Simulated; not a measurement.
# SnSe: further runs on the relaxed cell, part 3 of 4

This session takes SnSe and sets out to relax it again with other functionals.

DFT PBE, scalar-relativistic, plane waves, PAW. Earlier steps stand in the parts before. Steps at another level of theory say so in their titles or inputs.

## (4) The cell under LDA

Input file input.yaml:

```yaml
crystal:
  lattice:
    - [0.0, 3.0308108074, 3.0308108074]
    - [3.0308108074, 0.0, 3.0308108074]
    - [3.0308108074, 3.0308108074, 0.0]
  atoms:
    - { symbol: Sn, position: [0.0, 0.0, 0.0] }
    - { symbol: Se, position: [0.5, 0.5, 0.5] }
basis:
  ecutwfc: 420
kpoints:
  mp_grid: { grid: [10, 10, 10] }
hamiltonian:
  xc: lda
scf:
  occupations: { method: gaussian, width: 0.02 }
output:
  forces: true
  stress: true
  eigenvalues: true
relax:
  adjacent_minimum: "off"
  f_tol: 0.005
  max_steps: 50
  cell: { stress_tol: 0.05 }
```

Launch:

```
dft run input.yaml --threads 1 --pin off --max-ram 2560MiB --backend cpu --events-out ev --progress --plain --runs-dir out
```

Log:

```text
Warning: RAYON_NUM_THREADS=1 ignored (pool sized by the plan → 1); use --threads N
Engine: dft, x86_64-unknown-linux-gnu
Pseudopotentials: kind: paw
Pseudopotential: Sn, paw, valence charge 14, recommended cutoff 420 eV (normal), Sn.paw
Pseudopotential: Se, paw, valence charge 16, recommended cutoff 420 eV (normal), Se.paw
Functional definition: SPW92
  exchange = slater_x
  correlation = pw_c
Crystal: 2 atoms, lattice volume = 55.681 Å³
Basis set: ecut = 420 eV, 1067 PW (Γ)
Bands: 19, of which v1, the nominal top of the filled ones, is band 15 counted from 1 (14 counted from 0)
Symmetry: 48 space group operations
Space group: Fm-3m (ITA 225), of the structure as read, at distance tolerance 3.8e-5 Å
k-points: 47 of 1000
Non-local potential: Sn, projectors of the file, l = 0: 2, l = 1: 2, l = 2: 2, l = 3: 2
Non-local potential: Se, projectors of the file, l = 0: 2, l = 1: 2, l = 2: 3, l = 3: 1
PAW form: soft (Blöchl's): semilocal exchange-correlation on the pseudo side does not see the compensation charge
PAW frozen core: Sn, regenerated for the run's functional, and the local potential with it (the file was generated under x = pbe(κ = 0.804, μ = 0.2195149727645171), c = pbe(β = 0.06672455060314922))
PAW frozen core: Se, regenerated for the run's functional, and the local potential with it (the file was generated under x = pbe(κ = 0.804, μ = 0.2195149727645171), c = pbe(β = 0.06672455060314922))
PAW one-centre angular grid: Sn, 590 points (default); XC on 64 Gauss nodes
PAW one-centre angular grid: Se, 590 points (default); XC on 64 Gauss nodes
Initial density: superposition of atomic densities (neutral atoms: chi_scale 0, normalization atom), corrected by the library's trained network
Initial wavefunctions: pseudopotential atomic-orbital guess
Functional: x = slater, c = lda
SCF iter   1: F=—  HF=-11263.594094 eV  |F-HF|=—  |Δ(HF+E_count)|=         —  Δρ=4.99e-3  dr2=7.35e-3  ethr=1.77e-3  ⟨swp⟩=6.1  Hψ=4417  notcnv=0
preconditioner: auto → none  [insulator: Δε(μ)=0.508 eV  Ē_g=17.178 eV  σ=0.020 eV  W_gap=1.00  n_scr=14 (ndim 8)  ℏωp=22.3 eV  f_vac=0.017  D(μ)=0.00/eV (n_scr^D=0)  ε∞_Penn≈2.7]
SCF iter   2: F=—  HF=-11263.589471 eV  |F-HF|=—  |Δ(HF+E_count)|=   4.62e-3  Δρ=2.05e-3  dr2=1.02e-3  ethr=2.45e-5  ⟨swp⟩=2.7  Hψ=1889  notcnv=0
SCF iter   3: F=—  HF=-11263.589175 eV  |F-HF|=—  |Δ(HF+E_count)|=   2.96e-4  Δρ=4.66e-4  dr2=2.87e-4  ethr=3.39e-6  ⟨swp⟩=2.0  Hψ=1548  notcnv=0
SCF iter   4: F=—  HF=-11263.589085 eV  |F-HF|=—  |Δ(HF+E_count)|=   9.04e-5  Δρ=1.74e-4  dr2=8.29e-6  ethr=9.58e-7  ⟨swp⟩=2.3  Hψ=1274  notcnv=0
SCF iter   5: F=—  HF=-11263.589083 eV  |F-HF|=—  |Δ(HF+E_count)|=   2.24e-6  Δρ=3.18e-5  dr2=3.95e-7  ethr=2.76e-8  ⟨swp⟩=2.0  Hψ=1598  notcnv=0
SCF iter   6: F=-11263.589082 eV  HF=-11263.589082 eV  |F-HF|=5.64e-8  |Δ(HF+E_count)|=   3.82e-7  Δρ=1.20e-5  dr2=6.38e-8  ethr=3.33e-10  ⟨swp⟩=5.9  Hψ=4184  notcnv=0
SCF 1 converged in 6 iterations: F = -11263.589082 eV  dr2 = 6.38e-8
relax step   1: F+E_penalty+E_count = -11263.58908223 eV  Δ(F+E_penalty+E_count) = +0.000e0 eV  max|allowed force component| = 4.207e-30 eV/Å  Δτ_max = 0.0000 Å  P = -4.146 GPa  Ω = 55.681 Å³  (6 SCF iters, dr2 threshold 1.00e-7 eV, accepted)
Crystal: 2 atoms, lattice volume = 49.455 Å³
Basis set: ecut = 420 eV, 941 PW (Γ)
Initial density: handed on by an earlier stage of this run
Initial wavefunctions: those handed on with the density
iter 1 solved again at ethr=5.92e-5 eV; its pass at ethr=3.10e-3 eV (dr2=1.78e-2 eV) is discarded
SCF iter   1: F=—  HF=-11263.644779 eV  |F-HF|=—  |Δ(HF+E_count)|=         —  Δρ=4.15e-3  dr2=1.70e-2  ethr=5.92e-5  ⟨swp⟩=1.9  Hψ=5374  notcnv=0
preconditioner: auto → none  [insulator: Δε(μ)=0.356 eV  Ē_g=17.694 eV  σ=0.020 eV  W_gap=1.00  n_scr=14 (ndim 8)  ℏωp=23.6 eV  f_vac=0.001  D(μ)=0.00/eV (n_scr^D=0)  ε∞_Penn≈2.8]
SCF iter   2: F=—  HF=-11263.640088 eV  |F-HF|=—  |Δ(HF+E_count)|=   4.69e-3  Δρ=2.00e-3  dr2=3.56e-3  ethr=5.66e-5  ⟨swp⟩=2.2  Hψ=1127  notcnv=0
SCF iter   3: F=—  HF=-11263.639025 eV  |F-HF|=—  |Δ(HF+E_count)|=   1.06e-3  Δρ=2.24e-4  dr2=1.30e-5  ethr=1.19e-5  ⟨swp⟩=2.0  Hψ=1261  notcnv=0
SCF iter   4: F=—  HF=-11263.639028 eV  |F-HF|=—  |Δ(HF+E_count)|=   2.88e-6  Δρ=6.34e-5  dr2=7.83e-7  ethr=4.33e-8  ⟨swp⟩=2.1  Hψ=1385  notcnv=0
iter 5 did not close the SCF: its close was put off for the readings that it lacked (scf_convergence_deferred on its scf_iter line)
SCF iter   5: F=-11263.639028 eV  HF=-11263.639028 eV  |F-HF|=5.11e-8  |Δ(HF+E_count)|=   1.20e-7  Δρ=1.12e-5  dr2=5.85e-8  ethr=2.61e-9  ⟨swp⟩=2.0  Hψ=1360  notcnv=0
SCF iter   6: F=-11263.639028 eV  HF=-11263.639028 eV  |F-HF|=3.38e-10  |Δ(HF+E_count)|=   2.03e-8  Δρ=1.21e-6  dr2=6.00e-10  ethr=1.95e-10  ⟨swp⟩=3.0  Hψ=3838  notcnv=0
SCF 2 converged in 6 iterations: F = -11263.639028 eV  dr2 = 6.00e-10
relax step   2: F+E_penalty+E_count = -11263.63902843 eV  Δ(F+E_penalty+E_count) = -4.995e-2 eV  max|allowed force component| = 1.200e-30 eV/Å  Δτ_max = 0.0000 Å  P = +2.322 GPa  Ω = 49.455 Å³  energy of the carried Pulay correction = +1.159e-3 eV  (6 SCF iters, dr2 threshold 2.00e-7 eV, accepted)
Crystal: 2 atoms, lattice volume = 51.523 Å³
Basis set: ecut = 420 eV, 965 PW (Γ)
iter 1 solved again at ethr=8.10e-6 eV; its pass at ethr=3.10e-3 eV (dr2=2.43e-3 eV) is discarded
SCF iter   1: F=—  HF=-11263.651813 eV  |F-HF|=—  |Δ(HF+E_count)|=         —  Δρ=1.50e-3  dr2=2.31e-3  ethr=8.10e-6  ⟨swp⟩=1.9  Hψ=5382  notcnv=0
preconditioner: auto → none  [insulator: Δε(μ)=0.457 eV  Ē_g=17.459 eV  σ=0.020 eV  W_gap=1.00  n_scr=14 (ndim 8)  ℏωp=23.1 eV  f_vac=0.013  D(μ)=0.00/eV (n_scr^D=0)  ε∞_Penn≈2.8]
SCF iter   2: F=—  HF=-11263.651174 eV  |F-HF|=—  |Δ(HF+E_count)|=   6.39e-4  Δρ=6.87e-4  dr2=3.13e-4  ethr=7.70e-6  ⟨swp⟩=2.0  Hψ=1281  notcnv=0
SCF iter   3: F=—  HF=-11263.651087 eV  |F-HF|=—  |Δ(HF+E_count)|=   8.64e-5  Δρ=2.91e-4  dr2=4.82e-5  ethr=1.04e-6  ⟨swp⟩=2.9  Hψ=1507  notcnv=0
SCF iter   4: F=—  HF=-11263.651079 eV  |F-HF|=—  |Δ(HF+E_count)|=   8.55e-6  Δρ=8.15e-5  dr2=4.19e-6  ethr=1.61e-7  ⟨swp⟩=2.0  Hψ=1568  notcnv=0
SCF iter   5: F=-11263.651078 eV  HF=-11263.651078 eV  |F-HF|=1.41e-9  |Δ(HF+E_count)|=   1.01e-6  Δρ=1.59e-5  dr2=8.92e-8  ethr=6.67e-10  ⟨swp⟩=3.2  Hψ=4037  notcnv=0
SCF 3 converged in 5 iterations: F = -11263.651078 eV  dr2 = 8.92e-8
relax step   3: F+E_penalty+E_count = -11263.65107781 eV  Δ(F+E_penalty+E_count) = -1.205e-2 eV  max|allowed force component| = 3.862e-31 eV/Å  Δτ_max = 0.0000 Å  P = -0.299 GPa  Ω = 51.523 Å³  energy of the carried Pulay correction = +7.520e-4 eV  (5 SCF iters, dr2 threshold 2.00e-7 eV, accepted)
Crystal: 2 atoms, lattice volume = 51.278 Å³
iter 1 solved again at ethr=1.85e-7 eV; its pass at ethr=3.10e-3 eV (dr2=5.56e-5 eV) is discarded
SCF iter   1: F=—  HF=-11263.651377 eV  |F-HF|=—  |Δ(HF+E_count)|=         —  Δρ=1.64e-4  dr2=2.85e-5  ethr=1.85e-7  ⟨swp⟩=2.0  Hψ=5069  notcnv=0
preconditioner: auto → none  [insulator: Δε(μ)=0.440 eV  Ē_g=17.500 eV  σ=0.020 eV  W_gap=1.00  n_scr=14 (ndim 8)  ℏωp=23.2 eV  f_vac=0.009  D(μ)=0.00/eV (n_scr^D=0)  ε∞_Penn≈2.8]
SCF iter   2: F=—  HF=-11263.651369 eV  |F-HF|=—  |Δ(HF+E_count)|=   7.81e-6  Δρ=7.75e-5  dr2=5.80e-6  ethr=9.51e-8  ⟨swp⟩=1.6  Hψ=923  notcnv=0
iter 3 did not close the SCF: its close was put off for the readings that it lacked (scf_convergence_deferred on its scf_iter line)
SCF iter   3: F=-11263.651367 eV  HF=-11263.651367 eV  |F-HF|=8.14e-9  |Δ(HF+E_count)|=   1.76e-6  Δρ=7.78e-6  dr2=1.43e-8  ethr=1.93e-8  ⟨swp⟩=2.0  Hψ=1064  notcnv=0
iter 4 did not close the SCF: its close was put off for the readings that it lacked (scf_convergence_deferred on its scf_iter line)
SCF iter   4: F=-11263.651367 eV  HF=-11263.651367 eV  |F-HF|=1.73e-10  |Δ(HF+E_count)|=   5.42e-9  Δρ=2.45e-6  dr2=1.14e-9  ethr=4.77e-11  ⟨swp⟩=2.0  Hψ=1598  notcnv=0
iter 5 did not close the SCF: its close was put off for the readings that it lacked (scf_convergence_deferred on its scf_iter line)
SCF iter   5: F=-11263.651367 eV  HF=-11263.651367 eV  |F-HF|=6.18e-11  |Δ(HF+E_count)|=  1.69e-10  Δρ=4.40e-7  dr2=8.54e-11  ethr=3.79e-12  ⟨swp⟩=2.0  Hψ=1598  notcnv=0
SCF iter   6: F=-11263.651367 eV  HF=-11263.651367 eV  |F-HF|=3.64e-12  |Δ(HF+E_count)|=  1.46e-11  Δρ=9.49e-8  dr2=4.22e-12  ethr=1.00e-12  ⟨swp⟩=1.2  Hψ=2527  notcnv=0
SCF 4 converged in 6 iterations: F = -11263.651367 eV  dr2 = 4.22e-12
relax step   4: F+E_penalty+E_count = -11263.65136716 eV  Δ(F+E_penalty+E_count) = -2.893e-4 eV  max|allowed force component| = 3.123e-31 eV/Å  Δτ_max = 0.0000 Å  P = -0.017 GPa  Ω = 51.278 Å³  energy of the carried Pulay correction = +7.989e-4 eV  (6 SCF iters, dr2 threshold 2.00e-7 eV, accepted)
Initial wavefunctions: pseudopotential atomic-orbital guess (no wavefunctions were taken with the density)
iter 1 solved again at ethr=7.17e-8 eV; its pass at ethr=3.10e-3 eV (dr2=2.15e-5 eV) is discarded
SCF iter   1: F=—  HF=-11263.650634 eV  |F-HF|=—  |Δ(HF+E_count)|=         —  Δρ=6.46e-5  dr2=2.91e-7  ethr=7.17e-8  ⟨swp⟩=3.0  Hψ=6936  notcnv=0
preconditioner: auto → none  [insulator: Δε(μ)=0.441 eV  Ē_g=17.498 eV  σ=0.020 eV  W_gap=1.00  n_scr=14 (ndim 8)  ℏωp=23.2 eV  f_vac=0.008  D(μ)=0.00/eV (n_scr^D=0)  ε∞_Penn≈2.8]
SCF iter   2: F=—  HF=-11263.650632 eV  |F-HF|=—  |Δ(HF+E_count)|=   1.74e-6  Δρ=3.25e-5  dr2=9.87e-8  ethr=9.71e-10  ⟨swp⟩=2.0  Hψ=1598  notcnv=0
SCF iter   3: F=—  HF=-11263.650632 eV  |F-HF|=—  |Δ(HF+E_count)|=   6.55e-8  Δρ=9.22e-6  dr2=6.62e-9  ethr=3.29e-10  ⟨swp⟩=2.3  Hψ=1066  notcnv=0
SCF iter   4: F=—  HF=-11263.650632 eV  |F-HF|=—  |Δ(HF+E_count)|=   7.63e-9  Δρ=1.03e-6  dr2=2.10e-10  ethr=2.21e-11  ⟨swp⟩=2.6  Hψ=1600  notcnv=0
iter 5 did not close the SCF: its close was put off for the readings that it lacked (scf_convergence_deferred on its scf_iter line)
SCF iter   5: F=-11263.650632 eV  HF=-11263.650632 eV  |F-HF|=0.00e0  |Δ(HF+E_count)|=  5.09e-11  Δρ=5.62e-8  dr2=1.39e-12  ethr=1.00e-12  ⟨swp⟩=2.0  Hψ=1034  notcnv=0
SCF iter   6: F=-11263.650632 eV  HF=-11263.650632 eV  |F-HF|=0.00e0  |Δ(HF+E_count)|=  3.64e-12  Δρ=1.71e-8  dr2=4.89e-14  ethr=1.00e-12  ⟨swp⟩=4.0  Hψ=3679  notcnv=0
SCF 5 converged in 6 iterations: F = -11263.650632 eV  dr2 = 4.89e-14
relax step   5: F+E_penalty+E_count = -11263.65063238 eV  Δ(F+E_penalty+E_count) = +7.348e-4 eV  max|allowed force component| = 3.410e-31 eV/Å  Δτ_max = 0.0000 Å  P = -0.023 GPa  Ω = 51.278 Å³  stress off target by 2.33e-2 GPa  SCF on the basis re-selected at this cell (its energy is not comparable with the rows above)  (6 SCF iters)
basis re-selected at this cell: Δ(F+E_penalty+E_count) = +7.348e-4 eV, ΔP = -0.006 GPa vs the last step (what re-selecting the basis moved, of the pressure what is left beyond the Pulay correction that the steps carried, after the strain that the cell walked since its last selection, with what the two solves' SCF thresholds leave and, on support functions, any second-order correction that the steps lacked; it is no measure of the basis error at this ecutwfc). This SCF's stress stands 2.33e-2 GPa from its target on what of the cell is left free (relax.cell.stress_tol is 5.00e-2 GPa) and its largest allowed force component is 3.41e-31 eV/Å (relax.f_tol is 5.00e-3 eV/Å): within both
SCF converged after 6 iterations
Free energy (F): -11263.650632 eV
Harris-Foulkes:  -11263.650632 eV  (|F-HF|=0.00e0)
Internal energy: -11263.650632 eV  (E = F + TS)
E sigma→0 (E₀):  -11263.650632 eV
Fermi energy:    9.877194 eV
--- Per-component energies (eV) ---
  E_band       = -462.831714
  E_kinetic    = 306.377817
  E_local      = -3236.314559  (includes V_loc(G=0)·N_el)
  E_nonlocal   = -617.523517
  E_hartree    = 1709.600753
  E_xc         = -484.132075
  E_vxc        = -198.697033  (∫ρ·V_xc dr)
  E_paw        = -5818.277680  (= ΣΔE_a)
  E_vpaw       = -135.875303  (= ΣTr[D̂ρ^β])
  E_aug_tail   = -0.000634  (compensation charges beyond the density's cutoff)
  E_ewald      = -3126.023000
  E_core_change = 2.642261  (= ΣΔE_core)
  E_smearing   = -0.000000  (= −TS)
  E_closure    = -0.000000  (closes the sum)
  Σ components = -11263.650632   (vs F -11263.650632, Δ=0.00e0)
--- Forces (eV/Å), atoms counted from 1 ---
  atom   1  Sn    -0.00000000    -0.00000000    -0.00000000
  atom   2  Se    -0.00000000     0.00000000     0.00000000
  max |Σ_I F_I| component: 1.03e-30 eV/Å
--- Stress (GPa, compression-positive) ---
       -0.023305      -0.000000      -0.000000
       -0.000000      -0.023305      -0.000000
       -0.000000      -0.000000      -0.023305
  P = ⅓ Tr σ = -0.0233 GPa (-0.233 kbar)
--- Band table (eV; the first three rows and the last of 47) ---
  k-point 0: bands = ["-38.3118", "-38.3118", "-38.3095", "-38.3095", "-38.3095", "-11.8163", "-11.8163", "-11.8116", "-11.8116", "-11.8116", "-4.6583", "4.6411", "7.3285", "7.3285", "7.3285", "14.1171", "14.1171", "14.1171", "15.4821"]
  k-point 1: bands = ["-38.3118", "-38.3118", "-38.3095", "-38.3095", "-38.3095", "-11.8170", "-11.8170", "-11.8113", "-11.8103", "-11.8103", "-4.5793", "4.1673", "7.3420", "7.3420", "7.7081", "13.4485", "13.5589", "13.5589", "15.4621"]
  k-point 2: bands = ["-38.3118", "-38.3118", "-38.3095", "-38.3094", "-38.3094", "-11.8196", "-11.8196", "-11.8106", "-11.8063", "-11.8063", "-4.3556", "3.2168", "7.3871", "7.3871", "8.3788", "12.3564", "12.5664", "12.5664", "15.5556"]
  k-point 46: bands = ["-38.3118", "-38.3117", "-38.3094", "-38.3094", "-38.3093", "-11.8462", "-11.8142", "-11.8097", "-11.7997", "-11.7883", "-3.2185", "2.5450", "4.3115", "4.8974", "8.3940", "11.6800", "13.9620", "14.9784", "16.3581"]
--- Relaxed structure (4 steps of the walk, 4 accepted, 1 SCFs on fresh bases) ---
  F+E_penalty+E_count = -11263.65063238 eV   max|allowed force component| = 3.410e-31 eV/Å   (the final SCF, on the basis selected at the relaxed cell)
  cell:  # Å, volume = 51.2782 Å³
    - [-5.095372032895601e-35, 2.9487248879142633, 2.9487248879142633]
    - [2.9487248879142633, -1.528611609868676e-34, 2.9487248879142633]
    - [2.9487248879142633, 2.9487248879142633, 1.1719355675659853e-33]
  atoms:
    - { symbol: Sn, position: [8.049038418809215e-34, -3.8127024089095927e-34, -1.2285374428708833e-33] }
    - { symbol: Se, position: [0.5, 0.5, 0.5] }
```

It took 17 s on 1 thread of Intel Xeon Platinum 8175M at 2.50GHz (Skylake/Cascade Lake), shared host; peak memory 0.43 GiB.

The steps of the relaxation:

```csv
step,E - E(step 1) (eV/cell),largest force component (eV/Å),pressure (GPa),volume (Å³)
1,0.0000,0.0000,-4.15,55.68
2,-0.0499,0.0000,2.32,49.45
3,-0.0620,0.0000,-0.30,51.52
4,-0.0623,0.0000,-0.02,51.28
5,-0.0616,0.0000,-0.02,51.28
```

Step 1 is the start. Step 5 repeats the geometry before it on a plane-wave basis chosen anew for that cell, so its energy need not be comparable with the rows above.

Lengths and angles in the start's conventional setting:

|  | before | after | change |
| --- | --- | --- | --- |
| a (Å) | 6.062 | 5.897 | -2.7 % |
| b (Å) | 6.062 | 5.897 | -2.7 % |
| c (Å) | 6.062 | 5.897 | -2.7 % |
| volume (Å³/atom) | 27.84 | 25.64 | -7.9 % |
| shortest distance (Å) | 3.031 | 2.949 | -2.7 % |
| space group (0.01 Å) | Fm-3m | Fm-3m | same |

The run keeps the 48 symmetry operations of the start, so it could not have lowered the symmetry.

(Part 3 of 4 ends here.)
